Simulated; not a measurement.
# BaTiO3: a test of stability by relaxation and further scans, part 3 of 4

The task, for BaTiO3: disturb the structure and relax it again.

DFT PBE, scalar-relativistic, plane waves, PAW. The steps go on from the part before.

## Step 10: The disturbed cell, one point

File input.yaml:

```yaml
crystal:
  lattice:
    - [4.0192501412, 0.0, 0.0]
    - [0.0, 4.0192501412, 0.0]
    - [0.0, 0.0, 4.0192501412]
  atoms:
    - { symbol: Ba, position: [0.5008179477, 0.4307300533, 0.5134094285] }
    - { symbol: Ti, position: [-0.0342568103, 0.0330189713, -0.0586421112] }
    - { symbol: O, position: [0.5449520913, -0.0037303969, -0.0050566096] }
    - { symbol: O, position: [0.0250259617, 0.4645894582, 0.1557272641] }
    - { symbol: O, position: [-0.0365391903, 0.0753919141, 0.3945620283] }
basis:
  ecutwfc: 420
kpoints:
  mp_grid: { grid: [6, 6, 6] }
hamiltonian:
  xc: pbe
scf:
  occupations: { method: gaussian, width: 0.05 }
output:
  forces: true
  stress: true
  eigenvalues: true
```

The run is started by

```sh
$ dft run input.yaml --threads 1 --pin off --max-ram 2560MiB --backend cpu --events-out ev --progress --plain --runs-dir out
```

Output (excerpt; [...] marks lines left out):

```text
Warning: RAYON_NUM_THREADS=1 ignored (pool sized by the plan → 1); use --threads N
[...]
Pseudopotentials: kind: paw
Pseudopotential: Ba, paw, valence charge 10, recommended cutoff 420 eV (normal), Ba.paw
Pseudopotential: Ti, paw, valence charge 12, recommended cutoff 420 eV (normal), Ti.paw
Pseudopotential: O, paw, valence charge 6, recommended cutoff 420 eV (normal), O.paw
Functional definition: PBE
[...]
Crystal: 5 atoms, lattice volume = 64.928 Å³
[...]
  atom   2  Ti     2.13008987    -0.82234174     0.76983429
  atom   3  O     -3.09588620    -0.73313441    -1.60465929
  atom   4  O      0.08034269     4.74087386    -5.96299782
  atom   5  O      1.32603712    -5.76478549     7.48698174
[...]
--- Stress (GPa, compression-positive) ---
       29.271482       0.729702       2.516040
        0.729698      26.706908     -12.592957
        2.516046     -12.592961      12.252329
  P = ⅓ Tr σ = 22.7436 GPa (227.436 kbar)
--- Band table (eV; the first three rows and the last of 112) ---
[... band rows left out ...]
[...]
```

Wall time 18 s (1 thread of Intel Xeon Platinum 8259CL at 2.50GHz (Skylake/Cascade Lake), shared host); peak memory 0.54 GiB.

## Step 11: Relaxation of the disturbed structure

input.yaml: that of step 10 with these lines changed.

```diff
@@ -23 +23,10 @@
   eigenvalues: true
+  write_density: true
+  write_potential: true
+  elf: true
+  volumetric_format: npy
+relax:
+  adjacent_minimum: "off"
+  f_tol: 0.01
+  max_steps: 80
+  cell: { stress_tol: 0.1 }
```

The run is started by

```sh
$ dft run input.yaml --threads 1 --pin off --max-ram 2560MiB --backend cpu --events-out ev --progress --plain --runs-dir out
```

Output:

```text
Warning: RAYON_NUM_THREADS=1 ignored (pool sized by the plan → 1); use --threads N
[... 10 set-up lines as earlier in the session ...]
Crystal: 5 atoms, lattice volume = 64.928 Å³
Basis set: ecut = 420 eV, 1309 PW (Γ), exchange–correlation on 54×54×54 points (8 copies of the dense FFT grid, shifted against one another)
Bands: 25, of which v1, the nominal top of the filled ones, is band 20 counted from 1 (19 counted from 0)
[... 2 set-up lines as earlier in the session ...]
k-points: 112 of 216 (time reversal used)
[... 10 set-up lines as earlier in the session ...]
SCF iter   1: F=—  HF=-10154.623527 eV  |F-HF|=—  |Δ(HF+E_count)|=         —  Δρ=9.36e-3  dr2=4.37e-2  ethr=1.77e-3  ⟨swp⟩=6.1  Hψ=14059  notcnv=0
preconditioner: auto → Resta (q_TF=auto, 2.517 Å⁻¹)  ε∞=6.4  [insulator: Δε(μ)=0.733 eV  Ē_g=10.860 eV  σ=0.050 eV  W_gap=1.00  n_scr=18 (ndim 8)  ℏωp=25.2 eV  f_vac=0.000  D(μ)=0.00/eV (n_scr^D=0)  ε∞_Penn≈6.4]
SCF iter   2: F=—  HF=-10154.618209 eV  |F-HF|=—  |Δ(HF+E_count)|=   5.32e-3  Δρ=4.45e-3  dr2=1.16e-2  ethr=1.09e-4  ⟨swp⟩=2.0  Hψ=4144  notcnv=0  defer=102
SCF iter   3: F=—  HF=-10154.616914 eV  |F-HF|=—  |Δ(HF+E_count)|=   1.30e-3  Δρ=7.33e-4  dr2=3.58e-4  ethr=2.90e-5  ⟨swp⟩=2.3  Hψ=4680  notcnv=0  defer=102
SCF iter   4: F=—  HF=-10154.616937 eV  |F-HF|=—  |Δ(HF+E_count)|=   2.29e-5  Δρ=2.47e-4  dr2=4.65e-5  ethr=8.95e-7  ⟨swp⟩=2.3  Hψ=4630  notcnv=0  defer=102
SCF iter   5: F=—  HF=-10154.617204 eV  |F-HF|=—  |Δ(HF+E_count)|=   2.67e-4  Δρ=7.19e-5  dr2=3.49e-6  ethr=1.16e-7  ⟨swp⟩=2.8  Hψ=4936  notcnv=0  defer=102
SCF iter   6: F=—  HF=-10154.617205 eV  |F-HF|=—  |Δ(HF+E_count)|=   1.36e-6  Δρ=1.79e-5  dr2=2.04e-7  ethr=8.74e-9  ⟨swp⟩=2.1  Hψ=4219  notcnv=0  defer=102
SCF iter   7: F=-10154.617205 eV  HF=-10154.617205 eV  |F-HF|=7.28e-9  |Δ(HF+E_count)|=   1.02e-7  Δρ=5.10e-6  dr2=1.44e-8  ethr=2.50e-10  ⟨swp⟩=13.0  Hψ=22180  notcnv=0
SCF 1 converged in 7 iterations: F = -10154.617205 eV  dr2 = 1.44e-8
relax step   1: F+E_penalty+E_count = -10154.61720535 eV  Δ(F+E_penalty+E_count) = +0.000e0 eV  max|allowed force component| = 7.487e0 eV/Å  Δτ_max = 0.0000 Å  P = +22.744 GPa  Ω = 64.928 Å³  (7 SCF iters, dr2 threshold 1.00e-7 eV, accepted)
Crystal: 5 atoms, lattice volume = 67.419 Å³
Basis set: ecut = 420 eV, 1341 PW (Γ), exchange–correlation on 54×54×54 points (8 copies of the dense FFT grid, shifted against one another)
[... 2 set-up lines as earlier in the session ...]
iter 1 solved again at ethr=1.61e-3 eV; its pass at ethr=3.10e-3 eV (dr2=6.45e-1 eV) is discarded
SCF iter   1: F=—  HF=-10157.845965 eV  |F-HF|=—  |Δ(HF+E_count)|=         —  Δρ=2.98e-2  dr2=6.46e-1  ethr=1.61e-3  ⟨swp⟩=1.0  Hψ=17484  notcnv=0
preconditioner: auto → Resta (q_TF=auto, 2.501 Å⁻¹)  ε∞=5.5  [insulator: Δε(μ)=2.196 eV  Ē_g=12.057 eV  σ=0.050 eV  W_gap=1.00  n_scr=18 (ndim 8)  ℏωp=25.6 eV  f_vac=0.000  D(μ)=0.00/eV (n_scr^D=0)  ε∞_Penn≈5.5]
SCF iter   2: F=—  HF=-10157.749224 eV  |F-HF|=—  |Δ(HF+E_count)|=   9.67e-2  Δρ=1.37e-2  dr2=1.52e-1  ethr=1.61e-3  ⟨swp⟩=2.1  Hψ=3367  notcnv=0
SCF iter   3: F=—  HF=-10157.725721 eV  |F-HF|=—  |Δ(HF+E_count)|=   2.35e-2  Δρ=2.37e-3  dr2=3.47e-3  ethr=3.80e-4  ⟨swp⟩=2.3  Hψ=5095  notcnv=0  defer=17
SCF iter   4: F=—  HF=-10157.725590 eV  |F-HF|=—  |Δ(HF+E_count)|=   1.31e-4  Δρ=5.78e-4  dr2=2.72e-4  ethr=8.68e-6  ⟨swp⟩=2.2  Hψ=5946  notcnv=0  defer=72
SCF iter   5: F=—  HF=-10157.725880 eV  |F-HF|=—  |Δ(HF+E_count)|=   2.90e-4  Δρ=2.37e-4  dr2=2.66e-5  ethr=6.81e-7  ⟨swp⟩=2.3  Hψ=4961  notcnv=0  defer=72
SCF iter   6: F=—  HF=-10157.725884 eV  |F-HF|=—  |Δ(HF+E_count)|=   3.88e-6  Δρ=6.28e-5  dr2=2.69e-6  ethr=6.65e-8  ⟨swp⟩=2.0  Hψ=4841  notcnv=0  defer=72
SCF iter   7: F=-10157.725885 eV  HF=-10157.725885 eV  |F-HF|=3.74e-8  |Δ(HF+E_count)|=   9.77e-7  Δρ=1.31e-5  dr2=1.33e-7  ethr=1.25e-9  ⟨swp⟩=14.1  Hψ=26338  notcnv=0
SCF 2 converged in 7 iterations: F = -10157.725885 eV  dr2 = 1.33e-7
  Residual-converged pass: ⟨swp⟩=1.0  Hψ=3250  notcnv=0  max |occ|·‖R‖ = 7.1e-9 eV (tolerance 1.0e-8 eV)  dr2=1.33e-7  dr2_onsite=4.84e-9  max |Δocc| = 5.2e-138
relax step   2: F+E_penalty+E_count = -10157.72588525 eV  Δ(F+E_penalty+E_count) = -3.109e0 eV  max|allowed force component| = 3.991e0 eV/Å  Δτ_max = 0.1947 Å  P = +5.724 GPa  Ω = 67.419 Å³  energy of the carried Pulay correction = -8.140e-3 eV  (7 SCF iters, dr2 threshold 5.00e-7 eV, accepted)
Crystal: 5 atoms, lattice volume = 66.856 Å³
Basis set: ecut = 420 eV, 1329 PW (Γ), exchange–correlation on 54×54×54 points (8 copies of the dense FFT grid, shifted against one another)
iter 1 solved again at ethr=4.03e-4 eV; its pass at ethr=3.10e-3 eV (dr2=1.61e-1 eV) is discarded
SCF iter   1: F=—  HF=-10159.108557 eV  |F-HF|=—  |Δ(HF+E_count)|=         —  Δρ=2.00e-2  dr2=1.66e-1  ethr=4.03e-4  ⟨swp⟩=1.0  Hψ=15520  notcnv=0
preconditioner: auto → Resta (q_TF=auto, 2.504 Å⁻¹)  ε∞=5.6  [insulator: Δε(μ)=2.061 eV  Ē_g=11.993 eV  σ=0.050 eV  W_gap=1.00  n_scr=18 (ndim 8)  ℏωp=25.7 eV  f_vac=0.000  D(μ)=0.00/eV (n_scr^D=0)  ε∞_Penn≈5.6]
SCF iter   2: F=—  HF=-10159.088924 eV  |F-HF|=—  |Δ(HF+E_count)|=   1.96e-2  Δρ=9.99e-3  dr2=4.51e-2  ethr=4.03e-4  ⟨swp⟩=2.0  Hψ=3369  notcnv=0
SCF iter   3: F=—  HF=-10159.085207 eV  |F-HF|=—  |Δ(HF+E_count)|=   3.72e-3  Δρ=1.38e-3  dr2=1.16e-3  ethr=1.13e-4  ⟨swp⟩=2.2  Hψ=4731  notcnv=0
SCF iter   4: F=—  HF=-10159.085223 eV  |F-HF|=—  |Δ(HF+E_count)|=   1.64e-5  Δρ=3.62e-4  dr2=8.71e-5  ethr=2.90e-6  ⟨swp⟩=2.1  Hψ=4871  notcnv=0
SCF iter   5: F=—  HF=-10159.085304 eV  |F-HF|=—  |Δ(HF+E_count)|=   8.09e-5  Δρ=1.22e-4  dr2=7.06e-6  ethr=2.18e-7  ⟨swp⟩=2.0  Hψ=4960  notcnv=0
SCF iter   6: F=—  HF=-10159.085307 eV  |F-HF|=—  |Δ(HF+E_count)|=   3.12e-6  Δρ=3.84e-5  dr2=8.50e-7  ethr=1.77e-8  ⟨swp⟩=2.0  Hψ=4952  notcnv=0
SCF iter   7: F=-10159.085308 eV  HF=-10159.085308 eV  |F-HF|=1.14e-8  |Δ(HF+E_count)|=   2.65e-7  Δρ=7.41e-6  dr2=3.03e-8  ethr=1.25e-9  ⟨swp⟩=12.2  Hψ=24774  notcnv=0
SCF 3 converged in 7 iterations: F = -10159.085308 eV  dr2 = 3.03e-8
  Residual-converged pass: ⟨swp⟩=1.0  Hψ=3251  notcnv=0  max |occ|·‖R‖ = 7.0e-9 eV (tolerance 1.0e-8 eV)  dr2=3.03e-8  dr2_onsite=1.86e-9  max |Δocc| = 4.3e-161
relax step   3: F+E_penalty+E_count = -10159.08530771 eV  Δ(F+E_penalty+E_count) = -1.359e0 eV  max|allowed force component| = 2.021e0 eV/Å  Δτ_max = 0.1986 Å  P = +1.310 GPa  Ω = 66.856 Å³  energy of the carried Pulay correction = -6.325e-3 eV  (7 SCF iters, dr2 threshold 5.00e-7 eV, accepted)
[... from here on, the SCF cycles and remarks between the steps are left out ...]
relax step   4: F+E_penalty+E_count = -10159.55201459 eV  Δ(F+E_penalty+E_count) = -4.667e-1 eV  max|allowed force component| = 6.090e-1 eV/Å  Δτ_max = 0.2000 Å  P = -0.998 GPa  Ω = 67.050 Å³  energy of the carried Pulay correction = -6.953e-3 eV  (6 SCF iters, dr2 threshold 5.00e-7 eV, accepted)
relax step   5: F+E_penalty+E_count = -10159.62060035 eV  Δ(F+E_penalty+E_count) = -6.859e-2 eV  max|allowed force component| = 1.146e-1 eV/Å  Δτ_max = 0.1048 Å  P = +0.797 GPa  Ω = 66.495 Å³  energy of the carried Pulay correction = -5.156e-3 eV  (6 SCF iters, dr2 threshold 5.00e-7 eV, accepted)
relax step   6: F+E_penalty+E_count = -10159.62232774 eV  Δ(F+E_penalty+E_count) = -1.727e-3 eV  max|allowed force component| = 5.344e-2 eV/Å  Δτ_max = 0.0206 Å  P = +0.212 GPa  Ω = 66.547 Å³  energy of the carried Pulay correction = -5.323e-3 eV  (6 SCF iters, dr2 threshold 5.00e-7 eV, accepted)
relax step   7: F+E_penalty+E_count = -10159.62385489 eV  Δ(F+E_penalty+E_count) = -1.527e-3 eV  max|allowed force component| = 5.141e-2 eV/Å  Δτ_max = 0.0499 Å  P = +0.044 GPa  Ω = 66.891 Å³  energy of the carried Pulay correction = -6.441e-3 eV  (6 SCF iters, dr2 threshold 5.00e-7 eV, accepted)
relax step   8: F+E_penalty+E_count = -10159.62462372 eV  Δ(F+E_penalty+E_count) = -7.688e-4 eV  max|allowed force component| = 1.513e-3 eV/Å  Δτ_max = 0.0081 Å  P = -0.007 GPa  Ω = 66.785 Å³  energy of the carried Pulay correction = -6.096e-3 eV  (6 SCF iters, dr2 threshold 1.65e-7 eV, accepted)
relax step   9: F+E_penalty+E_count = -10159.63235250 eV  Δ(F+E_penalty+E_count) = -7.729e-3 eV  max|allowed force component| = 1.476e-3 eV/Å  Δτ_max = 0.0000 Å  P = +0.199 GPa  Ω = 66.785 Å³  stress off target by 2.41e-1 GPa  SCF on the basis re-selected at this cell (its energy is not comparable with the rows above)  (6 SCF iters)
relax step  10: F+E_penalty+E_count = -10159.63192222 eV  Δ(F+E_penalty+E_count) = +4.303e-4 eV  max|allowed force component| = 2.510e-3 eV/Å  Δτ_max = 0.0017 Å  P = -0.048 GPa  Ω = 66.941 Å³  energy of the carried Pulay correction = -5.127e-4 eV  (6 SCF iters, dr2 threshold 1.45e-7 eV, accepted)
iter 1 solved again at ethr=2.43e-8 eV; its pass at ethr=3.10e-3 eV (dr2=9.72e-6 eV) is discarded
SCF iter   1: F=—  HF=-10159.632316 eV  |F-HF|=—  |Δ(HF+E_count)|=         —  Δρ=4.55e-5  dr2=7.08e-8  ethr=2.43e-8  ⟨swp⟩=3.3  Hψ=22534  notcnv=0
preconditioner: auto → Resta (q_TF=auto, 2.504 Å⁻¹)  ε∞=5.5  [insulator: Δε(μ)=2.628 eV  Ē_g=12.048 eV  σ=0.050 eV  W_gap=1.00  n_scr=18 (ndim 8)  ℏωp=25.7 eV  f_vac=0.000  D(μ)=0.00/eV (n_scr^D=0)  ε∞_Penn≈5.5]
SCF iter   2: F=—  HF=-10159.632450 eV  |F-HF|=—  |Δ(HF+E_count)|=   1.34e-4  Δρ=2.25e-5  dr2=1.46e-8  ethr=1.77e-10  ⟨swp⟩=3.0  Hψ=5892  notcnv=0
SCF iter   3: F=—  HF=-10159.632452 eV  |F-HF|=—  |Δ(HF+E_count)|=   2.50e-6  Δρ=5.93e-6  dr2=1.42e-9  ethr=3.65e-11  ⟨swp⟩=2.3  Hψ=4599  notcnv=0
iter 4 did not close the SCF: its close was put off for the readings that it lacked (scf_convergence_deferred on its scf_iter line)
SCF iter   4: F=-10159.632452 eV  HF=-10159.632452 eV  |F-HF|=3.47e-10  |Δ(HF+E_count)|=   1.81e-7  Δρ=4.31e-7  dr2=2.05e-11  ethr=3.56e-12  ⟨swp⟩=2.1  Hψ=4669  notcnv=0
iter 5 did not close the SCF: its close was put off for the readings that it lacked (scf_convergence_deferred on its scf_iter line)
SCF iter   5: F=-10159.632452 eV  HF=-10159.632452 eV  |F-HF|=3.46e-11  |Δ(HF+E_count)|=  3.15e-10  Δρ=1.28e-7  dr2=2.71e-12  ethr=1.00e-12  ⟨swp⟩=1.1  Hψ=2806  notcnv=0
iter 6 did not close the SCF: its close was put off for the readings that it lacked (scf_convergence_deferred on its scf_iter line)
SCF iter   6: F=-10159.632452 eV  HF=-10159.632452 eV  |F-HF|=1.82e-12  |Δ(HF+E_count)|=  4.00e-11  Δρ=2.34e-8  dr2=2.18e-13  ethr=1.00e-12  ⟨swp⟩=1.0  Hψ=2802  notcnv=0
iter 7 did not close the SCF: its close was put off for the readings that it lacked (scf_convergence_deferred on its scf_iter line)
SCF iter   7: F=-10159.632452 eV  HF=-10159.632452 eV  |F-HF|=3.64e-12  |Δ(HF+E_count)|=  3.64e-12  Δρ=3.62e-9  dr2=7.47e-15  ethr=1.00e-12  ⟨swp⟩=1.0  Hψ=2803  notcnv=0
SCF iter   8: F=-10159.632452 eV  HF=-10159.632452 eV  |F-HF|=1.82e-12  |Δ(HF+E_count)|=  3.64e-12  Δρ=7.64e-10  dr2=3.29e-16  ethr=1.00e-12  ⟨swp⟩=3.7  Hψ=8798  notcnv=0
SCF 11 converged in 8 iterations: F = -10159.632452 eV  dr2 = 3.29e-16
relax step  11: F+E_penalty+E_count = -10159.63245220 eV  Δ(F+E_penalty+E_count) = -5.300e-4 eV  max|allowed force component| = 2.517e-3 eV/Å  Δτ_max = 0.0000 Å  P = -0.042 GPa  Ω = 66.941 Å³  stress off target by 5.89e-2 GPa  SCF on the basis re-selected at this cell (its energy is not comparable with the rows above)  (8 SCF iters)
basis re-selected at this cell: Δ(F+E_penalty+E_count) = -5.300e-4 eV, ΔP = +0.006 GPa vs the last step (what re-selecting the basis moved, of the pressure what is left beyond the Pulay correction that the steps carried, after the strain that the cell walked since its last selection, with what the two solves' SCF thresholds leave and, on support functions, any second-order correction that the steps lacked; it is no measure of the basis error at this ecutwfc). This SCF's stress stands 5.89e-2 GPa from its target on what of the cell is left free (relax.cell.stress_tol is 1.00e-1 GPa) and its largest allowed force component is 2.52e-3 eV/Å (relax.f_tol is 1.00e-2 eV/Å): within both
SCF converged after 8 iterations
Free energy (F): -10159.632452 eV
Harris-Foulkes:  -10159.632452 eV  (|F-HF|=1.82e-12)
Internal energy: -10159.632452 eV  (E = F + TS)
E sigma→0 (E₀):  -10159.632452 eV
Fermi energy:    10.944869 eV
--- Per-component energies (eV) ---
  E_band       = -162.932889
  E_kinetic    = 968.639894
  E_local      = -2183.132977  (includes V_loc(G=0)·N_el)
  E_nonlocal   = 203.916314
  E_hartree    = 851.133596
  E_xc         = -490.834774
  E_vxc        = -545.233580  (∫ρ·V_xc dr)
  E_paw        = -6744.747060  (= ΣΔE_a)
  E_vpaw       = -309.397114  (= ΣTr[D̂ρ^β])
  E_aug_tail   = 0.007381  (compensation charges beyond the density's cutoff)
  E_ewald      = -2764.614827
  E_smearing   = -0.000000  (= −TS)
  E_closure    = -0.000000  (closes the sum)
  Σ components = -10159.632452   (vs F -10159.632452, Δ=0.00e0)
--- Forces (eV/Å), atoms counted from 1 ---
  atom   1  Ba    -0.00050153     0.00019148     0.00052571
  atom   2  Ti    -0.00160269     0.00207894     0.00169015
  atom   3  O      0.00224353    -0.00017630     0.00007974
  atom   4  O     -0.00003867    -0.00208325     0.00022373
  atom   5  O     -0.00010373    -0.00000781    -0.00251627
  max |Σ_I F_I| component: 3.08e-6 eV/Å
--- Stress (GPa, compression-positive) ---
       -0.041801      -0.013701      -0.016259
       -0.013701      -0.042276       0.015104
       -0.016259       0.015104      -0.042737
  P = ⅓ Tr σ = -0.0423 GPa (-0.423 kbar)
--- Band table (eV; the first three rows and the last of 112) ---
  k-point 0: bands = ["-46.5717", "-22.8395", "-22.8394", "-22.8371", "-15.1021", "-7.0270", "-6.3651", "-6.3649", "-0.2749", "-0.2741", "-0.2741", "7.4780", "7.4782", "7.4790", "8.2745", "8.2747", "8.6278", "8.9773", "9.1255", "9.1256", "12.2591", "12.2598", "12.4477", "14.1822", "14.1824"]
  k-point 1: bands = ["-46.5715", "-22.8495", "-22.8390", "-22.8373", "-15.0786", "-7.0372", "-6.3576", "-6.3497", "-0.2417", "-0.2399", "-0.1903", "7.0548", "7.4138", "7.4286", "8.0507", "8.0637", "8.4661", "8.6364", "9.0381", "9.0929", "12.2820", "12.5702", "12.5889", "14.1791", "14.7304"]
  k-point 2: bands = ["-46.5712", "-22.8708", "-22.8382", "-22.8365", "-15.0308", "-7.1249", "-6.3427", "-6.2380", "-0.1751", "-0.1677", "-0.0251", "6.2902", "7.2208", "7.2385", "7.7522", "7.7650", "8.1558", "8.2538", "8.7752", "8.8668", "12.3689", "13.0782", "13.2240", "14.1612", "15.3829"]
  k-point 111: bands = ["-46.5696", "-22.8775", "-22.8774", "-22.8747", "-14.8880", "-6.2227", "-6.1986", "-6.1983", "-0.8943", "-0.8942", "-0.8783", "5.4848", "6.2120", "6.2120", "7.3062", "7.3064", "7.3705", "9.5984", "9.5987", "9.6310", "13.8382", "14.0560", "14.0562", "16.0994", "16.0998"]
--- Relaxed structure (9 steps of the walk, 9 accepted, 2 SCFs on fresh bases) ---
  F+E_penalty+E_count = -10159.63245220 eV   max|allowed force component| = 2.517e-3 eV/Å   (the final SCF, on the basis selected at the relaxed cell)
  cell:  # Å, volume = 66.9406 Å³
    - [4.0605409088556685, -0.010530173101364509, -0.010482055291818839]
    - [-0.010530173101364509, 4.060311975987581, 0.0104867991941345]
    - [-0.010482055291818839, 0.0104867991941345, 4.060270502834179]
  atoms:
    - { symbol: Ba, position: [0.49076540964496085, 0.5092287776592979, 0.509215244336765] }
    - { symbol: Ti, position: [-0.02350330559281352, 0.023466861471412467, 0.023468615327869265] }
    - { symbol: O, position: [0.5180332985495232, -0.007333050577859017, -0.007334227488248396] }
    - { symbol: O, position: [0.0073509594083441855, 0.48198771728012196, -0.00735098734666716] }
    - { symbol: O, position: [0.007353638089985165, -0.007350305832972914, 0.48200135527028143] }
```

Wall time 3.8 min (1 thread of Intel Xeon Platinum 8259CL at 2.50GHz (Skylake/Cascade Lake), shared host); peak memory 0.57 GiB.

Step by step:

```
step  E - E(step 1) (eV/cell)  largest force component (eV/Å)  pressure (GPa)  volume (Å³)
   1                   0.0000                          7.4870           22.74        64.93
   2                  -3.1087                          3.9908            5.72        67.42
   3                  -4.4681                          2.0211            1.31        66.86
   4                  -4.9348                          0.6090           -1.00        67.05
   5                  -5.0034                          0.1146            0.80        66.50
   6                  -5.0051                          0.0534            0.21        66.55
   7                  -5.0066                          0.0514            0.04        66.89
   8                  -5.0074                          0.0015           -0.01        66.78
   9                  -5.0151                          0.0015            0.20        66.78
  10                  -5.0147                          0.0025           -0.05        66.94
  11                  -5.0152                          0.0025           -0.04        66.94
```

Step 1 is the start. Steps 9, 11 each repeat the geometry before them on a plane-wave basis chosen anew, so the energy can jump there without any move.

|  | before | after | change |
| --- | --- | --- | --- |
| a (Å) | 4.019 | 4.061 | +1.0 % |
| b (Å) | 4.019 | 4.060 | +1.0 % |
| c (Å) | 4.019 | 4.060 | +1.0 % |
| α (°) | 90.00 | 89.70 | -0.3 % |
| β (°) | 90.00 | 90.30 | +0.3 % |
| γ (°) | 90.00 | 90.30 | +0.3 % |
| volume (Å³/atom) | 12.99 | 13.39 | +3.1 % |
| shortest distance (Å) | 1.711 | 1.869 | +9.2 % |
| space group (0.01 Å) | P1 | R3m | changed |

Axes a, b and c in the maps are those of this run's conventional cell (a, b, c = 5.727, 5.727, 7.069 Å).

Density in a lattice plane of the grid's cell (edges 5.73 and 7.07 Å, at 0.326 of the third edge), which holds Ba and Ti and O.

Ten even steps from ' ' (0.04 e/Å³) to '@' (9.55 e/Å³):
```
                          ....          
    ::==--..          ..........        
  ..==##**--          ..      ....      
  ..--++==::          ..      ....      
      ....            ..........        
                          ....          
                                        
                                        
                                        
                                        
                                        
                        ..::::..        
                      ::**%%##==        
                      ::##@@@@++..      
                      ..==**++::        
                          ....          
                                        
                                        
                                        
                                        
```
Columns run along the first of these edges and rows up along the second, over one cell in 20 and 20 even steps from the bottom left corner. Atoms in the plane (fractional): Ba at (0.67, 0.82), Ti at (0.67, 0.31), O at (0.16, 0.84).

ELF in the same plane.

Ten even steps from ' ' (0.01) to '@' (0.87):
```
--**%%%%%%##++..  ..++%%@@@@@@@@##--    
**%%@@%%%%@@%%--  --@@@@%%**##@@@@**....
##@@%%==++@@%%==  ++@@%%::    **@@%%::..
**@@@@##%%@@%%--  ++@@%%::    **@@%%::..
--##@@@@@@%%++..  --@@@@%%**##@@@@**..  
  ::==++++--..    ..==%%@@@@@@@@##::    
              ....    ::==++++--..  ....
--..        ::==++==::          ..--++++
++::      ..--**####++::      ..--**####
++::      ..--**%%##++::      ..--**%%##
==..        ::++**++--..  ..    ..==****
..            ::::::  ::++****==....::::
                    ..++**--==##--      
..          ..::--....++++  ::**--..::--
++::      ..--**##++::--##**##++::==####
**--      ..==##%%%%++::::----..--##%%%%
**::      ..==##%%%%##--      ..++##%%%%
==..        ::++####++::      ..==**##**
..            ..--::..          ..::--::
  ..--====::          ::==**++--..      
```
Columns run along the first of these edges and rows up along the second, over one cell in 20 and 20 even steps from the bottom left corner. Atoms in the plane (fractional): Ba at (0.67, 0.82), Ti at (0.67, 0.31), O at (0.16, 0.84).

Both are smooth fields of the valence electrons: close to the nuclei they are not physical.

Maxima of ELF outside the ion cores: 0.84 in the shell around O, 0.6 Å from O; 0.83 beside O, off the lines to its neighbours, 0.6 Å from O.

(Part 3 of 4 ends here.)
